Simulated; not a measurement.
# BN: an axial (c/a) deformation path, part 2 of 2

This session takes BN and sets out to look for other minima along an axial (c/a) path.

DFT PBE, scalar-relativistic, plane waves, PAW.

## 7. Point ρ = 1.100

File input.yaml:

```yaml
crystal:
  lattice:
    - [2.4746966041, 0.0, 0.0]
    - [-1.237348302, 2.1431501258, 0.0]
    - [0.0, 0.0, 4.5016521391]
  atoms:
    - { symbol: B, position: [0.6666666667, 0.3333333333, 0.9998058548] }
    - { symbol: B, position: [0.3333333333, 0.6666666667, 0.4998058548] }
    - { symbol: "N", position: [0.6666666667, 0.3333333333, 0.6251941452] }
    - { symbol: "N", position: [0.3333333333, 0.6666666667, 0.1251941452] }
basis:
  ecutwfc: 420
kpoints:
  mp_grid: { grid: [12, 12, 6] }
hamiltonian:
  xc: pbe
scf:
  occupations: { method: gaussian, width: 0.05 }
output:
  forces: true
  stress: true
  eigenvalues: true
```

On the command line:

```console
$ dft run input.yaml --threads 1 --pin off --max-ram 2560MiB --backend cpu --events-out ev --progress --plain --runs-dir out
```

Log (excerpt; [...] marks lines left out):

```text
[...]
SCF converged after 6 iterations
Free energy (F): -1084.072256 eV
[...]
E sigma→0 (E₀):  -1084.072256 eV
Fermi energy:    13.740083 eV
[...]
--- Forces (eV/Å), atoms counted from 1 ---
  atom   1  B      0.00000000     0.00000000     0.34544431
  atom   2  B     -0.00000000    -0.00000000     0.34544431
  atom   3  N     -0.00000000    -0.00000000    -0.34544532
  atom   4  N      0.00000000     0.00000000    -0.34544532
[...]
--- Stress (GPa, compression-positive) ---
       32.419674       0.000000       0.000000
        0.000000      32.419674       0.000000
        0.000000       0.000000     -52.805558
  P = ⅓ Tr σ = 4.0113 GPa (40.113 kbar)
--- Band table (eV; the first three rows and the last of 76) ---
  k-point 0: bands = ["-9.1579", "-5.8661", "0.1940", "9.8378", "9.8378", "10.4699", "11.3159", "11.3159", "16.7522", "20.4790", "20.4790", "22.5350"]
[...]
```

Wall time 2.7 s (1 thread of Arm Neoverse V1, shared host); peak memory 0.27 GiB.

## 8. ρ = 0.960

Edit input.yaml of step 7 so:

```diff
@@ -2,5 +2,5 @@
   lattice:
-    - [2.4746966041, 0.0, 0.0]
-    - [-1.237348302, 2.1431501258, 0.0]
-    - [0.0, 0.0, 4.5016521391]
+    - [2.5895786932, 0.0, 0.0]
+    - [-1.2947893466, 2.2426409334, 0.0]
+    - [0.0, 0.0, 4.1110961189]
   atoms:
```

On the command line:

```console
$ dft run input.yaml --threads 1 --pin off --max-ram 2560MiB --backend cpu --events-out ev --progress --plain --runs-dir out
```

Log (excerpt; [...] marks lines left out):

```text
Warning: RAYON_NUM_THREADS=1 ignored (pool sized by the plan → 1); use --threads N
[...]
Pseudopotentials: kind: paw
Pseudopotential: B, paw, valence charge 3, recommended cutoff 420 eV (normal), B.paw
Pseudopotential: N, paw, valence charge 5, recommended cutoff 420 eV (normal), N.paw
Functional definition: PBE
[...]
Crystal: 4 atoms, lattice volume = 23.875 Å³
Basis set: ecut = 420 eV, 463 PW (Γ), exchange–correlation on 36×36×60 points (8 copies of the dense FFT grid, shifted against one another)
Bands: 12, of which v1, the nominal top of the filled ones, is band 8 counted from 1 (7 counted from 0)
Symmetry: 12 space group operations
Space group: P63mc (ITA 186), of the structure as read, at distance tolerance 2.9e-5 Å
k-points: 76 of 864 (time reversal used)
[...]
SCF iter   1: F=—  HF=-1084.402947 eV  |F-HF|=—  |Δ(HF+E_count)|=         —  Δρ=2.48e-3  dr2=7.43e-4  ethr=1.77e-3  ⟨swp⟩=5.5  Hψ=4918  notcnv=0
[...]
SCF iter   6: F=-1084.403212 eV  HF=-1084.403212 eV  |F-HF|=1.76e-10  |Δ(HF+E_count)|=   7.03e-9  Δρ=7.40e-7  dr2=4.95e-11  ethr=3.70e-11  ⟨swp⟩=1.6  Hψ=2745  notcnv=0
[...]
SCF converged after 6 iterations
Free energy (F): -1084.403212 eV
[...]
E sigma→0 (E₀):  -1084.403212 eV
Fermi energy:    13.827175 eV
[...]
--- Forces (eV/Å), atoms counted from 1 ---
  atom   1  B      0.00000000     0.00000000     0.10401274
  atom   2  B      0.00000000    -0.00000000     0.10401274
  atom   3  N      0.00000000    -0.00000000    -0.10401110
  atom   4  N      0.00000000     0.00000000    -0.10401110
[...]
--- Stress (GPa, compression-positive) ---
      -12.223616       0.000000       0.000000
       -0.000000     -12.223616      -0.000000
       -0.000000      -0.000000      27.353235
  P = ⅓ Tr σ = 0.9687 GPa (9.687 kbar)
--- Band table (eV; the first three rows and the last of 76) ---
  k-point 0: bands = ["-9.1267", "-4.6596", "0.4423", "8.7328", "8.7328", "10.9649", "11.1470", "11.1470", "19.1158", "19.1158", "19.7453", "20.8672"]
[...]
```

Wall time 2.9 s (1 thread of Arm Neoverse V1, shared host); peak memory 0.27 GiB.

## 9. At ρ = 1.050

Edit input.yaml of step 8 so:

```diff
@@ -2,5 +2,5 @@
   lattice:
-    - [2.5895786932, 0.0, 0.0]
-    - [-1.2947893466, 2.2426409334, 0.0]
-    - [0.0, 0.0, 4.1110961189]
+    - [2.5133699851, 0.0, 0.0]
+    - [-1.2566849926, 2.1766422562, 0.0]
+    - [0.0, 0.0, 4.3641835524]
   atoms:
```

On the command line:

```console
$ dft run input.yaml --threads 1 --pin off --max-ram 2560MiB --backend cpu --events-out ev --progress --plain --runs-dir out
```

Log (excerpt; [...] marks lines left out):

```text
[...]
SCF converged after 6 iterations
Free energy (F): -1084.373432 eV
[...]
E sigma→0 (E₀):  -1084.373432 eV
Fermi energy:    13.745455 eV
[...]
--- Forces (eV/Å), atoms counted from 1 ---
  atom   1  B     -0.00000000     0.00000000     0.08542349
  atom   2  B      0.00000000     0.00000000     0.08542349
  atom   3  N      0.00000000     0.00000000    -0.08542738
  atom   4  N     -0.00000000    -0.00000000    -0.08542738
[...]
--- Stress (GPa, compression-positive) ---
       15.917108      -0.000000       0.000000
       -0.000000      15.917108       0.000000
        0.000000      -0.000000     -28.840861
  P = ⅓ Tr σ = 0.9978 GPa (9.978 kbar)
--- Band table (eV; the first three rows and the last of 76) ---
  k-point 0: bands = ["-9.1316", "-5.4467", "0.2580", "9.4570", "9.4570", "10.7279", "11.2227", "11.2227", "18.1698", "19.9984", "19.9984", "21.5614"]
[...]
```

Run time: 2.8 s. Hardware: 1 thread of Arm Neoverse V1, shared host; peak memory 0.27 GiB.

## 10. ρ = 0.800

Edit input.yaml of step 9 so:

```diff
@@ -2,5 +2,5 @@
   lattice:
-    - [2.5133699851, 0.0, 0.0]
-    - [-1.2566849926, 2.1766422562, 0.0]
-    - [0.0, 0.0, 4.3641835524]
+    - [2.7518379889, 0.0, 0.0]
+    - [-1.3759189944, 2.3831616054, 0.0]
+    - [0.0, 0.0, 3.6405762662]
   atoms:
```

On the command line:

```console
$ dft run input.yaml --threads 1 --pin off --max-ram 2560MiB --backend cpu --events-out ev --progress --plain --runs-dir out
```

Log (excerpt; [...] marks lines left out):

```text
[...]
SCF converged after 6 iterations
Free energy (F): -1081.937840 eV
[...]
E sigma→0 (E₀):  -1081.937840 eV
Fermi energy:    13.392735 eV
[...]
--- Forces (eV/Å), atoms counted from 1 ---
  atom   1  B      0.00000000     0.00000000     3.15574265
  atom   2  B      0.00000000     0.00000000     3.15574265
  atom   3  N      0.00000000    -0.00000000    -3.15573842
  atom   4  N     -0.00000000     0.00000000    -3.15573842
[...]
--- Stress (GPa, compression-positive) ---
      -50.747605       0.000000      -0.000000
       -0.000000     -50.747605      -0.000000
        0.000000       0.000000     186.610522
  P = ⅓ Tr σ = 28.3718 GPa (283.718 kbar)
--- Band table (eV; the first three rows and the last of 76) ---
  k-point 0: bands = ["-9.2771", "-3.3946", "1.3079", "7.2271", "7.2271", "10.2689", "11.2806", "11.2806", "16.3923", "17.6445", "17.6445", "19.6690"]
[...]
```

Wall time 3 s (1 thread of Arm Neoverse V1, shared host); peak memory 0.27 GiB.

## 11. At ρ = 1.300

Edit input.yaml of step 10 so:

```diff
@@ -2,5 +2,5 @@
   lattice:
-    - [2.7518379889, 0.0, 0.0]
-    - [-1.3759189944, 2.3831616054, 0.0]
-    - [0.0, 0.0, 3.6405762662]
+    - [2.3406603945, 0.0, 0.0]
+    - [-1.1703301972, 2.0270713632, 0.0]
+    - [0.0, 0.0, 5.031981592]
   atoms:
@@ -22 +22,5 @@
   eigenvalues: true
+  write_density: true
+  write_potential: true
+  elf: true
+  volumetric_format: npy
```

On the command line:

```console
$ dft run input.yaml --threads 1 --pin off --max-ram 2560MiB --backend cpu --events-out ev --progress --plain --runs-dir out
```

Log (excerpt; [...] marks lines left out):

```text
[...]
SCF converged after 6 iterations
Free energy (F): -1081.542783 eV
[...]
E sigma→0 (E₀):  -1081.542783 eV
Fermi energy:    12.164500 eV
[...]
--- Forces (eV/Å), atoms counted from 1 ---
  atom   1  B     -0.00000000     0.00000000     2.32234449
  atom   2  B      0.00000000    -0.00000000     2.32234449
  atom   3  N      0.00000000    -0.00000000    -2.32236134
  atom   4  N     -0.00000000     0.00000000    -2.32236134
[...]
--- Stress (GPa, compression-positive) ---
      101.085831      -0.000000       0.000000
       -0.000000     101.085831      -0.000000
        0.000000       0.000000    -115.216750
  P = ⅓ Tr σ = 28.9850 GPa (289.850 kbar)
--- Band table (eV; the first three rows and the last of 76) ---
  k-point 0: bands = ["-9.3917", "-7.3330", "0.0299", "9.0212", "11.2829", "11.2829", "12.0056", "12.0056", "12.3181", "22.2832", "22.2832", "22.9812"]
[...]
```

It took 3.9 s on 1 thread of Arm Neoverse V1, shared host; peak memory 0.28 GiB.

Density in a lattice plane of the grid's cell (edges 2.34 and 5.03 Å, at 0.333 of the third edge), which holds B and N.

Ten even steps from '0' (0.10 e/Å³) to '9' (3.67 e/Å³):
```
100011110111
000000111110
000000011100
000000112110
000001234321
100012577752
210124899984
211125899984
211123577753
111112233322
100011111111
000000000000
000000000000
000000000000
000000000000
111110000000
222221110111
223222211122
222222211122
111112100012
```
Columns run along the first of these edges and rows up along the second, over one cell in 12 and 20 even steps from the bottom left corner. Atoms in the plane (fractional): B at (0.67, 1.00), N at (0.67, 0.63).

ELF in the same plane.

Ten even steps from ' ' (0.00) to '@' (0.89):
```
++======++==::      ::==
--::..::----==--==--==--
::      ::==**%%@@%%**==
--      --**%%@@@@@@%%**
==..  ..==##@@@@@@@@@@##
**::..::**%%%%##**##%%%%
##==::==##%%##::  ::##%%
%%++--++%%@@##::  ::##@@
%%**==**%%@@%%++==++%%@@
##++--++##%%%%##**##%%%%
++==--==++**++++==++++**
----------::::::::::::::
::------::..          ..
--==++==--..          ..
==******==::..      ..::
**######**==::......::==
##%%%%%%##**==::..::==**
%%%%%%%%%%%%++::..::++%%
%%%%##%%%%%%++      ++%%
####**######--      --##
```
Columns run along the first of these edges and rows up along the second, over one cell in 12 and 20 even steps from the bottom left corner. Atoms in the plane (fractional): B at (0.67, 1.00), N at (0.67, 0.63).

Both are smooth fields of the valence electrons: close to the nuclei they are not physical.

The highest ELF values outside the cores: 0.92 on the N–B line, 0.7 Å from N.

## 12. Results of the scan

All points in order; energies are free energies above the reference cell:

```tsv
ρ	ΔE (meV/atom)	pressure (GPa)	gap on the mesh (eV)	space group
0.800	636.3	28.4	4.22	P6_3mc
0.850	330.7	14.8	4.91	P6_3mc
0.920	84.5	3.9	5.48	P6_3mc
0.960	19.9	1.0	5.36	P6_3mc
1.000	0.0	0.0	5.23	P6_3mc
1.050	27.4	1.0	5.05	P6_3mc
1.100	102.7	4.0	4.85	P6_3mc
1.200	364.3	14.5	2.71	P6_3mc
1.300	735.0	29.0	0.31	P6_3mc
```

## 13. What came out

What follows sums up all 2 parts.

| quantity | value |
| --- | --- |
| highest point | 735.0 meV/atom at ρ = 1.300 |

No sampled point lies below the undisturbed cell. No further minimum shows among the sampled points. The gap on the mesh stays between 0.31 and 5.48 eV.
